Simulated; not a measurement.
# Nb3RuC: one candidate of a structure search, part 2 of 2

Aim: relax a trial structure of Nb3RuC and see where it ends.

DFT PBE, scalar-relativistic, plane waves, PAW. The steps go on from the part before.

## 4. Relaxation on the finer mesh

The end of the coarse run is made exact in the group found at a tolerance of 0.06 Å and reduced to its primitive cell.

File input.yaml:

```yaml
crystal:
  lattice:
    - [4.7446370106, 0.0, 0.0]
    - [0.0, 4.7446370106, 0.0]
    - [0.0, 0.0, 4.7446370106]
  atoms:
    - { symbol: Nb, position: [0.5, 0.0, 0.5] }
    - { symbol: Nb, position: [0.5, 0.5, 0.0] }
    - { symbol: Nb, position: [0.0, 0.5, 0.5] }
    - { symbol: Ru, position: [0.5, 0.5, 0.5] }
    - { symbol: C, position: [0.0, 0.0, 0.0] }
basis:
  ecutwfc: 420
kpoints:
  mp_grid: { grid: [8, 8, 8] }
hamiltonian:
  xc: pbe
scf:
  occupations: { method: gaussian, width: 0.1 }
output:
  forces: true
  stress: true
  eigenvalues: true
relax:
  adjacent_minimum: "off"
  f_tol: 0.01
  max_steps: 80
  cell: { stress_tol: 0.05 }
```

Launch:

```bash
dft run input.yaml --threads 1 --pin off --max-ram 2048MiB --backend cpu --events-out ev --progress --plain --runs-dir out
```

The log of the run (excerpt; [...] marks lines left out):

```text
Warning: RAYON_NUM_THREADS=1 ignored (pool sized by the plan → 1); use --threads N
[...]
Pseudopotentials: kind: paw
Pseudopotential: Nb, paw, valence charge 13, recommended cutoff 420 eV (normal), Nb.paw
Pseudopotential: Ru, paw, valence charge 16, recommended cutoff 420 eV (normal), Ru.paw
Pseudopotential: C, paw, valence charge 4, recommended cutoff 420 eV (normal), C.paw
Functional definition: PBE
[...]
Crystal: 5 atoms, lattice volume = 106.809 Å³
Basis set: ecut = 420 eV, 2103 PW (Γ), exchange–correlation on 64×64×64 points (8 copies of the dense FFT grid, shifted against one another)
Bands: 36, of which v1, the nominal top of the filled ones, is band 30 counted from 1 (29 counted from 0)
Symmetry: 48 space group operations
Space group: Pm-3m (ITA 221), of the structure as read, at distance tolerance 4.7e-5 Å
k-points: 35 of 512
[...]
       -0.008706      -0.000000       0.000000
       -0.000000      -0.008706      -0.000000
        0.000000      -0.000000      -0.008706
  P = ⅓ Tr σ = -0.0087 GPa (-0.087 kbar)
--- Band table (eV; the first three rows and the last of 35) ---
[...]
--- Relaxed structure (3 steps of the walk, 3 accepted, 1 SCFs on fresh bases) ---
  F+E_penalty+E_count = -19775.72833044 eV   max|allowed force component| = 1.544e-29 eV/Å   (the final SCF, on the basis selected at the relaxed cell)
  cell:  # Å, volume = 105.9199 Å³
    - [4.731430601685744, -1.2839532962581572e-34, 2.246918268451775e-34]
    - [-1.2839532962581572e-34, 4.731430601685744, 3.209883240645393e-35]
    - [9.62964972193618e-35, 3.209883240645393e-35, 4.731430601685744]
  atoms:
    - { symbol: Nb, position: [0.5, -6.3424568227264705e-37, 0.5] }
    - { symbol: Nb, position: [0.5, 0.5, -1.057076137418488e-37] }
    - { symbol: Nb, position: [1.141642228358793e-36, 0.5, 0.5] }
    - { symbol: Ru, position: [0.5, 0.5, 0.5] }
    - { symbol: C, position: [-7.103551642598362e-36, 2.2198598879228884e-36, 3.199556326354062e-47] }
```

It took 24 s on 1 thread of Arm Neoverse V2, shared host; peak memory 0.42 GiB.

Step by step:

```
step  E - E(step 1) (eV/cell)  largest force component (eV/Å)  pressure (GPa)  volume (Å³)
   1                   0.0000                          0.0000           -0.97       106.81
   2                  -0.0024                          0.0000            0.57       105.41
   3                  -0.0031                          0.0000           -0.01       105.92
   4                  -0.0027                          0.0000           -0.01       105.92
```

Step 1 is the start. Step 4 repeats the geometry before it on a plane-wave basis chosen anew for that cell, so its energy need not be comparable with the rows above.

|  | before | after | change |
| --- | --- | --- | --- |
| a (Å) | 4.745 | 4.731 | -0.3 % |
| b (Å) | 4.745 | 4.731 | -0.3 % |
| c (Å) | 4.745 | 4.731 | -0.3 % |
| volume (Å³/atom) | 21.36 | 21.18 | -0.8 % |
| shortest distance (Å) | 2.372 | 2.366 | -0.3 % |
| space group (0.01 Å) | Pm-3m | Pm-3m | same |

Forces and stress were held to the start's 48 operations: a distortion of lower symmetry was not tested.

## 5. What came out

What follows sums up all 2 parts. Changes of volume or cell count from the first structure of part 1.

```
                              quantity                                                                      value
symmetry at the end (tolerance 0.05 Å)                                                space group Pm-3m (No. 221)
                     conventional cell  a = 4.731 Å, b = 4.731 Å, c = 4.731 Å, α = 90.00°, β = 90.00°, γ = 90.00°
                                volume                                                              21.18 Å³/atom
              energy over the elements                                                              +2.15 eV/atom
                       gap on the mesh                                                               none (metal)
```

In words: The space group Pm-3m (No. 221) is kept, and the volume per atom grows by 71.0 % from the first guess. With a positive formation energy it can't be a ground state. No finished test with a distortion of lower symmetry is shown, so the end may be a saddle point.
